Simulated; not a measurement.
## Molecular dynamics of K$_{2}$Be$_{2}$O$_{3}$

The input (input.yaml):

```yaml
accuracy: low
crystal:
  lattice:
    - [-5.055354, -8.351554, 0.0]
    - [5.055354, -8.351554, 0.0]
    - [-2.778429, 0.0, 5.949097]
  atoms:
    - { symbol: K, position: [0.2156105, 0.4301475, 0.920685] }
    - { symbol: K, position: [0.3198525, 0.5343895, 0.420685] }
    - { symbol: K, position: [0.6801475, 0.4656105, 0.579315] }
    - { symbol: K, position: [0.7843895, 0.5698525, 0.079315] }
    - { symbol: Be, position: [0.093878, 0.396705, 0.503822] }
    - { symbol: Be, position: [0.146705, 0.843878, 0.996178] }
    - { symbol: Be, position: [0.853295, 0.156122, 0.003822] }
    - { symbol: Be, position: [0.906122, 0.603295, 0.496178] }
    - { symbol: O, position: [0.25, 0.25, 0.5] }
    - { symbol: O, position: [0.5, 0.5, 0.0] }
    - { symbol: O, position: [0.8259785, 0.2151335, 0.796936] }
    - { symbol: O, position: [0.9651335, 0.5759785, 0.703064] }
    - { symbol: O, position: [0.0348665, 0.4240215, 0.296936] }
    - { symbol: O, position: [0.1740215, 0.7848665, 0.203064] }
    - { symbol: K, position: [0.7156105, 0.9301475, 0.920685] }
    - { symbol: K, position: [0.8198525, 0.0343895, 0.420685] }
    - { symbol: K, position: [0.1801475, 0.9656105, 0.579315] }
    - { symbol: K, position: [0.2843895, 0.0698525, 0.079315] }
    - { symbol: Be, position: [0.593878, 0.896705, 0.503822] }
    - { symbol: Be, position: [0.646705, 0.343878, 0.996178] }
    - { symbol: Be, position: [0.353295, 0.656122, 0.003822] }
    - { symbol: Be, position: [0.406122, 0.103295, 0.496178] }
    - { symbol: O, position: [0.75, 0.75, 0.5] }
    - { symbol: O, position: [0.0, 0.0, 0.0] }
    - { symbol: O, position: [0.3259785, 0.7151335, 0.796936] }
    - { symbol: O, position: [0.4651335, 0.0759785, 0.703064] }
    - { symbol: O, position: [0.5348665, 0.9240215, 0.296936] }
    - { symbol: O, position: [0.6740215, 0.2848665, 0.203064] }
basis:
  ecutwfc: 420.0
kpoints:
  mp_grid: { grid: [2, 2, 2] }
hamiltonian:
  xc: lda
scf:
  occupations: { method: fermi_dirac, width: 0.05 }
  lower_state_search: "off"
md:
  timestep: 1
  n_steps: 150
  ensemble: nvt_langevin
  temperature: 700.0
  initial_velocities: maxwell_boltzmann
  seed: 33987
  friction: 0.005
```

Launched with:

```bash
$ dft run input.yaml --threads 2 --pin off --max-ram 5120MiB --backend cpu --events-out ev --progress --plain --runs-dir out
```

It starts from an unrelaxed structure (largest force component 1.02 eV/Å).

Output, in part (step lines):

```
md step     0: t =     0.00 fs  T =   675.0 K  F+E_penalty+E_count = -19367.07059852 eV  E_kin = 2.443014 eV  (9 SCF iters)
md step     1: t =     1.00 fs  T =   657.2 K  F+E_penalty+E_count = -19367.03148742 eV  E_kin = 2.378413 eV  (9 SCF iters)
md step     2: t =     2.00 fs  T =   645.1 K  F+E_penalty+E_count = -19366.96321171 eV  E_kin = 2.334836 eV  (9 SCF iters)
md step     3: t =     3.00 fs  T =   597.6 K  F+E_penalty+E_count = -19366.86913299 eV  E_kin = 2.163059 eV  (9 SCF iters)
md step     4: t =     4.00 fs  T =   573.3 K  F+E_penalty+E_count = -19366.75931768 eV  E_kin = 2.075087 eV  (8 SCF iters)
md step     5: t =     5.00 fs  T =   528.2 K  F+E_penalty+E_count = -19366.64673586 eV  E_kin = 1.911716 eV  (5 SCF iters)
md step     6: t =     6.00 fs  T =   479.5 K  F+E_penalty+E_count = -19366.54115772 eV  E_kin = 1.735503 eV  (6 SCF iters)
md step     7: t =     7.00 fs  T =   459.4 K  F+E_penalty+E_count = -19366.45168173 eV  E_kin = 1.662653 eV  (6 SCF iters)
[... lines left out ...]
md step   150: t =   150.00 fs  T =   497.8 K  F+E_penalty+E_count = -19365.12240642 eV  E_kin = 1.801519 eV  (8 SCF iters)
```

The steps, from the saved trajectory:

```
time (fs)  T (K)  potential energy less start (eV)
        0    675                             0.000
        5    528                             0.424
       10    403                             0.754
       15    429                             0.729
       20    489                             0.727
       25    579                             0.707
       30    573                             0.716
       35    462                             0.982
       40    419                             1.145
       45    412                             1.137
       50    391                             1.214
       55    437                             1.216
       60    397                             1.414
       65    358                             1.391
       70    439                             1.158
       75    391                             1.288
       80    345                             1.501
       85    354                             1.550
       90    443                             1.259
       95    474                             1.141
      100    462                             1.318
      105    401                             1.446
      110    456                             1.394
      115    521                             1.247
      120    517                             1.306
      125    494                             1.418
      130    448                             1.543
      135    473                             1.471
      140    534                             1.278
      145    596                             1.400
      150    498                             1.948
```

All steps were run. The mean temperature of the second half is 33 % below the set value. A run of 0.15 ps of so small a system gives no equilibrium averages. Limits of this set-up: coarse k mesh, low accuracy level.

Mean squared displacements from the first frame to the last, about the centre of mass: K 0.22 Å², Be 0.12 Å², O 0.13 Å².

Last frame:

```xyz
28
Lattice="-5.0554 -8.3516 0.0000 5.0554 -8.3516 0.0000 -2.7784 0.0000 5.9491" Properties=species:S:1:pos:R:3
K -1.219 -5.604 5.939
K -0.384 -7.538 2.769
K -3.076 -9.790 3.646
K -1.364 -11.323 0.362
Be -0.018 -3.963 2.672
Be 0.942 -8.231 5.948
Be -3.326 -8.187 0.213
Be -3.015 -12.201 2.740
O -1.474 -3.987 2.710
O 0.146 -8.076 0.030
O -5.242 -8.223 4.899
O -3.931 -12.554 4.070
O 1.018 -3.683 1.511
O 2.653 -8.062 1.200
K -1.749 -13.761 5.099
K -4.866 -7.043 2.614
K 2.446 -9.272 3.548
K -1.005 -3.250 0.000
Be 0.067 -12.536 2.544
Be -4.146 -8.002 5.873
Be 1.715 -8.467 -0.065
Be -3.034 -4.102 2.551
O -1.474 -12.331 2.697
O 0.194 0.287 0.148
O 0.088 -8.981 4.813
O -3.971 -4.542 3.728
O 1.051 -12.220 1.315
O -2.366 -8.087 1.319
```

Run time: 17 min on 2 threads of AMD EPYC 7B13 (Zen 3), on a shared host, peak memory 1.3 GiB.
